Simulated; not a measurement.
# Y2Mo2O7: the cost of one run

Program: an electronic-structure code. Level of theory: DFT, PBE, plane-wave PAW, default files, scalar-relativistic, as far as a step names no other. These are calculated values, not measurements.

## (1) The starting structure

It takes space group Fd-3m (No. 227, cubic). Conventional cell: a = 10.230 Å, b = 10.230 Å, c = 10.230 Å, α = 90.00°, β = 90.00°, γ = 90.00°. Y (site symmetry -3m) has 8 O at 2.21 to 2.46 Å as nearest neighbours. Mo (site symmetry -3m) is surrounded by 6 O at 2.02 Å. O (site symmetry -43m) has 4 Y at 2.21 Å as nearest neighbours. Around O (site symmetry 2mm) lie 2 Mo at 2.02 Å and 2 Y at 2.46 Å.

Structure file:

```
CELL_PARAMETERS angstrom
0.00000 5.11500 5.11500
5.11500 0.00000 5.11500
5.11500 5.11500 0.00000
ATOMIC_POSITIONS crystal
Y 0.12500 0.12500 0.12500
Y 0.62500 0.12500 0.12500
Y 0.12500 0.12500 0.62500
Y 0.12500 0.62500 0.12500
Mo 0.62500 0.62500 0.62500
Mo 0.12500 0.62500 0.62500
Mo 0.62500 0.62500 0.12500
Mo 0.62500 0.12500 0.62500
O 0.00000 0.00000 0.00000
O 0.25000 0.25000 0.25000
O 0.53731 0.96269 0.96269
O 0.71269 0.28731 0.71269
O 0.96269 0.53731 0.53731
O 0.28731 0.71269 0.28731
O 0.96269 0.53731 0.96269
O 0.71269 0.71269 0.28731
O 0.53731 0.96269 0.53731
O 0.28731 0.28731 0.71269
O 0.71269 0.28731 0.28731
O 0.96269 0.96269 0.53731
O 0.28731 0.71269 0.71269
O 0.53731 0.53731 0.96269
```

The earlier run gave: no gap over 0.1 eV on the mesh, largest force 0.001 eV/Å, pressure 5.3 GPa, net moment 8.00 μB.

Site by site (atoms counted from 1):

| site | atoms | first shell | V_zz (10²¹ V/m²) | η | C_Q (MHz) | m (μB) | B_c (T) |
| --- | --- | --- | --- | --- | --- | --- | --- |
| Y | 1, 2, 3, 4 | 8 O at 2.21–2.46 Å | -11.64 | 0.00 | – | 0.01 | 7.4 |
| Mo | 5, 6, 7, 8 | 6 O at 2.02 Å | 2.13 | 0.00 | -1.13 (⁹⁵Mo) | 1.09 | -18.5 |
| O9 | 9, 10 | 4 Y at 2.21 Å | 0.00 | – | 0 (¹⁷O) | 0.00 | 0.2 |
| O11 | 11, 12, 13, 14, … | 2 Mo at 2.02 Å, angle 127°; also 2 Y at 2.46 Å | 1.10 | 0.67 | -0.680 (¹⁷O) | 0.04 | 0.2 |

V_zz is the principal component of the electric field gradient with the largest magnitude, η = (V_xx − V_yy)/V_zz and C_Q = eQV_zz/h. Q values from Pyykkö, Mol. Phys. 116, 1328 (2018). A dash under C_Q marks elements without a common quadrupolar isotope.

B_c = (2μ₀/3) μB (ρ↑ − ρ↓) at the nucleus, 7.77 T per e/Å³, positive along the run's up direction; orbital and dipolar fields are not in it. One atom of each site is listed; partners with reversed moments have reversed fields.

## (2) Settings changed: hamiltonian.dispersion = d4, scf.lower_state_search = off

Input file input.yaml:

```yaml
crystal:
  lattice:
    - [0.0, 5.115, 5.115]
    - [5.115, 0.0, 5.115]
    - [5.115, 5.115, 0.0]
  atoms:
    - { symbol: "Y", position: [0.125, 0.125, 0.125] }
    - { symbol: "Y", position: [0.625, 0.125, 0.125] }
    - { symbol: "Y", position: [0.125, 0.125, 0.625] }
    - { symbol: "Y", position: [0.125, 0.625, 0.125] }
    - { symbol: Mo, position: [0.625, 0.625, 0.625], spin: 2.0 }
    - { symbol: Mo, position: [0.125, 0.625, 0.625], spin: 2.0 }
    - { symbol: Mo, position: [0.625, 0.625, 0.125], spin: 2.0 }
    - { symbol: Mo, position: [0.625, 0.125, 0.625], spin: 2.0 }
    - { symbol: O, position: [0.0, 0.0, 0.0] }
    - { symbol: O, position: [0.25, 0.25, 0.25] }
    - { symbol: O, position: [0.5373086808, 0.9626913192, 0.9626913192] }
    - { symbol: O, position: [0.7126913192, 0.2873086808, 0.7126913192] }
    - { symbol: O, position: [0.9626913192, 0.5373086808, 0.5373086808] }
    - { symbol: O, position: [0.2873086808, 0.7126913192, 0.2873086808] }
    - { symbol: O, position: [0.9626913192, 0.5373086808, 0.9626913192] }
    - { symbol: O, position: [0.7126913192, 0.7126913192, 0.2873086808] }
    - { symbol: O, position: [0.5373086808, 0.9626913192, 0.5373086808] }
    - { symbol: O, position: [0.2873086808, 0.2873086808, 0.7126913192] }
    - { symbol: O, position: [0.7126913192, 0.2873086808, 0.2873086808] }
    - { symbol: O, position: [0.9626913192, 0.9626913192, 0.5373086808] }
    - { symbol: O, position: [0.2873086808, 0.7126913192, 0.7126913192] }
    - { symbol: O, position: [0.5373086808, 0.5373086808, 0.9626913192] }
magnetization:
  spin_polarized: true
kpoints:
  mp_grid: { grid: [6, 6, 6] }
scf:
  occupations: { method: fermi_dirac, width: 0.05 }
  lower_state_search: "off"
hamiltonian:
  xc: pbe
  pseudopotentials: { kind: paw }
  dispersion: d4
output:
  forces: true
  stress: true
  populations: true
  efg:
    quadrupole_moments_barn: { Mo: -0.022, O: -0.02558 }
    contact_densities: true
  write_density: true
  write_potential: true
  elf: true
  volumetric_format: npy
```

The run is started by

```
$ dft run input.yaml --threads 4 --pin off --max-ram 8192MiB --backend cpu --events-out ev --progress --plain --runs-dir out
```

What time and memory should one allow on 4 threads of Arm Neoverse V2, shared host?

About 34 s, with a peak of 1.5 GiB.
